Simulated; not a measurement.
# GaP: a line through a two-coordinate scan, part 2 of 2

One line of a two-coordinate grid on GaP (P6_3mc, No. 186; 4 atoms in the cell): lattice constant a (and b) is varied, at lattice constant c = 5.750 Å.

DFT PBEsol, scalar-relativistic, plane waves, PAW. The steps go on from the part before.

## Step 8: The run at (3.833 Å, 5.750 Å)

File input.yaml:

```yaml
crystal:
  lattice:
    - [3.8328272911, 0.0, 0.0]
    - [-1.9164136455, 3.3193258024, 0.0]
    - [0.0, 0.0, 5.7497]
  atoms:
    - { symbol: Ga, position: [0.6666666667, 0.3333333333, 0.5000601198] }
    - { symbol: Ga, position: [0.3333333333, 0.6666666667, 6.01198e-05] }
    - { symbol: P, position: [0.6666666667, 0.3333333333, 0.8739398802] }
    - { symbol: P, position: [0.3333333333, 0.6666666667, 0.3739398802] }
basis:
  ecutwfc: 420
kpoints:
  mp_grid: { grid: [9, 9, 4] }
hamiltonian:
  xc: pbesol
scf:
  occupations: { method: gaussian, width: 0.05 }
output:
  forces: true
  stress: true
  eigenvalues: true
```

The run is started by

```
$ dft run input.yaml --threads 1 --pin off --max-ram 2048MiB --backend cpu --events-out ev --progress --plain --runs-dir out
```

Output, cut to the lines that bear on the results:

```text
[...]
SCF converged after 7 iterations
Free energy (F): -8967.485311 eV
[...]
E sigma→0 (E₀):  -8967.485311 eV
Fermi energy:    8.699531 eV
[...]
--- Forces (eV/Å), atoms counted from 1 ---
  atom   1  Ga    -0.00000000     0.00000000    -1.63626637
  atom   2  Ga     0.00000000    -0.00000000    -1.63626637
  atom   3  P     -0.00000000    -0.00000000     1.63626380
  atom   4  P      0.00000000    -0.00000000     1.63626380
[...]
--- Stress (GPa, compression-positive) ---
        2.322915      -0.000000       0.000000
        0.000000       2.322915       0.000000
        0.000000      -0.000000      30.553071
  P = ⅓ Tr σ = 11.7330 GPa (117.330 kbar)
--- Band table (eV; the first three rows and the last of 36) ---
  k-point 0: bands = ["-6.6471", "-6.5119", "-6.4289", "-6.4289", "-6.3969", "-6.3969", "-6.3384", "-6.3384", "-6.3019", "-6.3019", "-5.0113", "-1.9549", "0.9267", "6.4991", "6.4991", "8.3651", "8.4022", "8.4022", "8.9940", "11.0690", "11.4946", "11.4946"]
[...]
```

Wall time 2.8 s (1 thread of Intel Xeon 6975P-C (Granite Rapids), shared host); peak memory 0.39 GiB.

That is 149 meV/atom from the zero.

## Step 9: The run at (3.862 Å, 5.750 Å)

Edit input.yaml of step 8 so:

```diff
@@ -2,4 +2,4 @@
   lattice:
-    - [3.8328272911, 0.0, 0.0]
-    - [-1.9164136455, 3.3193258024, 0.0]
+    - [3.8616, 0.0, 0.0]
+    - [-1.9308, 3.3442436993, 0.0]
     - [0.0, 0.0, 5.7497]
```

The run is started by

```
$ dft run input.yaml --threads 1 --pin off --max-ram 2048MiB --backend cpu --events-out ev --progress --plain --runs-dir out
```

Output, cut to the lines that bear on the results:

```text
[...]
SCF converged after 7 iterations
Free energy (F): -8967.494399 eV
[...]
E sigma→0 (E₀):  -8967.494399 eV
Fermi energy:    8.440670 eV
[...]
--- Forces (eV/Å), atoms counted from 1 ---
  atom   1  Ga     0.00000000     0.00000000    -1.71729996
  atom   2  Ga    -0.00000000    -0.00000000    -1.71729996
  atom   3  P      0.00000000     0.00000000     1.71729661
  atom   4  P     -0.00000000    -0.00000000     1.71729661
[...]
--- Stress (GPa, compression-positive) ---
        0.347990      -0.000000       0.000000
        0.000000       0.347990       0.000000
        0.000000       0.000000      29.703341
  P = ⅓ Tr σ = 10.1331 GPa (101.331 kbar)
--- Band table (eV; the first three rows and the last of 36) ---
  k-point 0: bands = ["-6.8211", "-6.6919", "-6.6047", "-6.6047", "-6.5729", "-6.5729", "-6.5194", "-6.5194", "-6.4843", "-6.4843", "-5.0968", "-2.0553", "0.8070", "6.2858", "6.2858", "8.1484", "8.1923", "8.1923", "8.6856", "10.7128", "11.2705", "11.2705"]
[...]
```

It took 2.9 s on 1 thread of Intel Xeon 6975P-C (Granite Rapids), shared host; peak memory 0.38 GiB.

On the map this point reads 147 meV/atom.

## Step 10: Point (3.890 Å, 5.750 Å)

Edit input.yaml of step 9 so:

```diff
@@ -2,4 +2,4 @@
   lattice:
-    - [3.8616, 0.0, 0.0]
-    - [-1.9308, 3.3442436993, 0.0]
+    - [3.8903, 0.0, 0.0]
+    - [-1.94515, 3.3690986284, 0.0]
     - [0.0, 0.0, 5.7497]
```

The run is started by

```
$ dft run input.yaml --threads 1 --pin off --max-ram 2048MiB --backend cpu --events-out ev --progress --plain --runs-dir out
```

Output, cut to the lines that bear on the results:

```text
Warning: RAYON_NUM_THREADS=1 ignored (pool sized by the plan → 1); use --threads N
[...]
[... 4 set-up lines as earlier in the session ...]
[...]
Crystal: 4 atoms, lattice volume = 75.360 Å³
Basis set: ecut = 420 eV, 1507 PW (Γ), exchange–correlation on 54×54×80 points (8 copies of the dense FFT grid, shifted against one another)
Bands: 22, of which v1, the nominal top of the filled ones, is band 18 counted from 1 (17 counted from 0)
[... 2 set-up lines as earlier in the session ...]
k-points: 36 of 324 (time reversal used)
[...]
SCF iter   1: F=—  HF=-8967.495912 eV  |F-HF|=—  |Δ(HF+E_count)|=         —  Δρ=4.39e-3  dr2=1.69e-2  ethr=1.77e-3  ⟨swp⟩=6.2  Hψ=3889  notcnv=0
[...]
SCF iter   7: F=-8967.490459 eV  HF=-8967.490459 eV  |F-HF|=7.49e-9  |Δ(HF+E_count)|=   3.17e-7  Δρ=2.33e-6  dr2=4.37e-9  ethr=2.78e-10  ⟨swp⟩=6.9  Hψ=3630  notcnv=0
[...]
SCF converged after 7 iterations
Free energy (F): -8967.490459 eV
[...]
E sigma→0 (E₀):  -8967.490459 eV
Fermi energy:    8.189766 eV
[...]
--- Forces (eV/Å), atoms counted from 1 ---
  atom   1  Ga     0.00000000     0.00000000    -1.79085256
  atom   2  Ga     0.00000000    -0.00000000    -1.79085256
  atom   3  P     -0.00000000     0.00000000     1.79084903
  atom   4  P     -0.00000000    -0.00000000     1.79084903
[...]
--- Stress (GPa, compression-positive) ---
       -1.456539      -0.000000      -0.000000
        0.000000      -1.456539       0.000000
       -0.000000       0.000000      28.891937
  P = ⅓ Tr σ = 8.6596 GPa (86.596 kbar)
--- Band table (eV; the first three rows and the last of 36) ---
[... band rows left out ...]
[...]
```

Wall time 2.9 s (1 thread of Intel Xeon 6975P-C (Granite Rapids), shared host); peak memory 0.39 GiB.

That is 148 meV/atom from the zero.

## Step 11: Point (3.919 Å, 5.750 Å)

Edit input.yaml of step 10 so:

```diff
@@ -2,4 +2,4 @@
   lattice:
-    - [3.8903, 0.0, 0.0]
-    - [-1.94515, 3.3690986284, 0.0]
+    - [3.9191, 0.0, 0.0]
+    - [-1.95955, 3.39404016, 0.0]
     - [0.0, 0.0, 5.7497]
```

The run is started by

```
$ dft run input.yaml --threads 1 --pin off --max-ram 2048MiB --backend cpu --events-out ev --progress --plain --runs-dir out
```

Output, cut to the lines that bear on the results:

```text
Warning: RAYON_NUM_THREADS=1 ignored (pool sized by the plan → 1); use --threads N
[...]
[... 4 set-up lines as earlier in the session ...]
[...]
Crystal: 4 atoms, lattice volume = 76.480 Å³
Basis set: ecut = 420 eV, 1507 PW (Γ), exchange–correlation on 54×54×80 points (8 copies of the dense FFT grid, shifted against one another)
Bands: 22, of which v1, the nominal top of the filled ones, is band 18 counted from 1 (17 counted from 0)
[... 2 set-up lines as earlier in the session ...]
k-points: 36 of 324 (time reversal used)
[...]
SCF iter   1: F=—  HF=-8967.479583 eV  |F-HF|=—  |Δ(HF+E_count)|=         —  Δρ=4.26e-3  dr2=1.64e-2  ethr=1.77e-3  ⟨swp⟩=6.3  Hψ=3896  notcnv=0
[...]
SCF iter   7: F=-8967.474382 eV  HF=-8967.474382 eV  |F-HF|=8.83e-9  |Δ(HF+E_count)|=   3.38e-7  Δρ=2.31e-6  dr2=4.28e-9  ethr=2.78e-10  ⟨swp⟩=6.9  Hψ=3479  notcnv=0
[...]
SCF converged after 7 iterations
Free energy (F): -8967.474382 eV
[...]
E sigma→0 (E₀):  -8967.474382 eV
Entropy (-TS):   -0.000000 eV (-0.000 meV/atom)
Fermi energy:    7.945204 eV
[...]
--- Forces (eV/Å), atoms counted from 1 ---
  atom   1  Ga    -0.00000000     0.00000000    -1.85791493
  atom   2  Ga    -0.00000000    -0.00000000    -1.85791493
  atom   3  P      0.00000000     0.00000000     1.85791287
  atom   4  P      0.00000000    -0.00000000     1.85791287
[...]
--- Stress (GPa, compression-positive) ---
       -3.112140      -0.000000       0.000000
        0.000000      -3.112140       0.000000
        0.000000       0.000000      28.110646
  P = ⅓ Tr σ = 7.2955 GPa (72.955 kbar)
--- Band table (eV; the first three rows and the last of 36) ---
[... band rows left out ...]
[...]
```

It took 2.9 s on 1 thread of Intel Xeon 6975P-C (Granite Rapids), shared host; peak memory 0.38 GiB.

Energy on the map's scale: 152 meV/atom.

## Step 12: Point (3.948 Å, 5.750 Å)

Edit input.yaml of step 11 so:

```diff
@@ -2,4 +2,4 @@
   lattice:
-    - [3.9191, 0.0, 0.0]
-    - [-1.95955, 3.39404016, 0.0]
+    - [3.9478, 0.0, 0.0]
+    - [-1.9739, 3.4188950891, 0.0]
     - [0.0, 0.0, 5.7497]
```

The run is started by

```
$ dft run input.yaml --threads 1 --pin off --max-ram 2048MiB --backend cpu --events-out ev --progress --plain --runs-dir out
```

Output, cut to the lines that bear on the results:

```text
Warning: RAYON_NUM_THREADS=1 ignored (pool sized by the plan → 1); use --threads N
[...]
[... 4 set-up lines as earlier in the session ...]
[...]
Crystal: 4 atoms, lattice volume = 77.604 Å³
Basis set: ecut = 420 eV, 1531 PW (Γ), exchange–correlation on 54×54×80 points (8 copies of the dense FFT grid, shifted against one another)
Bands: 22, of which v1, the nominal top of the filled ones, is band 18 counted from 1 (17 counted from 0)
[... 1 set-up line as earlier in the session ...]
Space group: P63mc (ITA 186), of the structure as read, at distance tolerance 4.3e-5 Å
k-points: 36 of 324 (time reversal used)
[...]
SCF iter   1: F=—  HF=-8967.452220 eV  |F-HF|=—  |Δ(HF+E_count)|=         —  Δρ=4.13e-3  dr2=1.59e-2  ethr=1.77e-3  ⟨swp⟩=6.2  Hψ=3888  notcnv=0
[...]
SCF iter   7: F=-8967.447178 eV  HF=-8967.447178 eV  |F-HF|=9.49e-9  |Δ(HF+E_count)|=   3.49e-7  Δρ=2.32e-6  dr2=4.31e-9  ethr=2.78e-10  ⟨swp⟩=6.7  Hψ=3411  notcnv=0
[...]
SCF converged after 7 iterations
Free energy (F): -8967.447178 eV
[...]
E sigma→0 (E₀):  -8967.447177 eV
Entropy (-TS):   -0.000002 eV (-0.001 meV/atom)
Fermi energy:    7.708593 eV
[...]
--- Forces (eV/Å), atoms counted from 1 ---
  atom   1  Ga     0.00000000     0.00000000    -1.91844292
  atom   2  Ga    -0.00000000    -0.00000000    -1.91844292
  atom   3  P      0.00000000     0.00000000     1.91844059
  atom   4  P      0.00000000    -0.00000000     1.91844059
[...]
--- Stress (GPa, compression-positive) ---
       -4.618163       0.000000       0.000000
        0.000000      -4.618163       0.000000
        0.000000       0.000000      27.362676
  P = ⅓ Tr σ = 6.0421 GPa (60.421 kbar)
--- Band table (eV; the first three rows and the last of 36) ---
[... band rows left out ...]
[...]
```

Wall time 2.8 s (1 thread of Intel Xeon 6975P-C (Granite Rapids), shared host); peak memory 0.38 GiB.

That is 158 meV/atom from the zero.

## Step 13: Results

The summary covers parts 1 to 2.

```
lattice constant a (and b) (Å)  step  energy (meV/atom)  slope (meV/atom per Å)  pressure (GPa)  band gap on the k-mesh (eV)  largest force on an atom (eV/Å)
                         3.718     3                196                    −700            19.5                         0.88                             1.23
                         3.747     4                178                    −544            17.3                         0.88                             1.34
                         3.775     5                164                    −400            15.3                         0.80                             1.45
                         3.804     6                155                    −264            13.5                         0.69                             1.55
                         3.833     8                149                    −138            11.7                         0.59                             1.64
                         3.862     9                147                     −21            10.1                         0.49                             1.72
                         3.890    10                148                      88             8.7                         0.40                             1.79
                         3.919    11                152                     190             7.3                         0.30                             1.86
                         3.948    12                158                     283             6.0                         0.22                             1.92
```

Energies count from the relaxed crystal. Slopes come from the forces (and the stress, where the cell changes), not from differences of energies.

```csv
run,outcome
"step 7, run with ecutwfc 500 eV (against step 6)",-0.8 meV/atom
```

**Reading.** The lowest point of the line is at 3.862 Å, 147 meV/atom from the zero. A fit to energies and slopes at the lowest point and its two neighbours puts the minimum at 3.8669 Å, with a curvature of about 3900 meV/atom per Å². The highest point computed, at 3.718 Å, lies 49 meV/atom above the lowest. This is one cut through a surface in two coordinates; the map's lowest point lies off it. 

These are semilocal Kohn-Sham gaps, which aren't the measured quantity. Such gaps usually fall short of the measured ones.
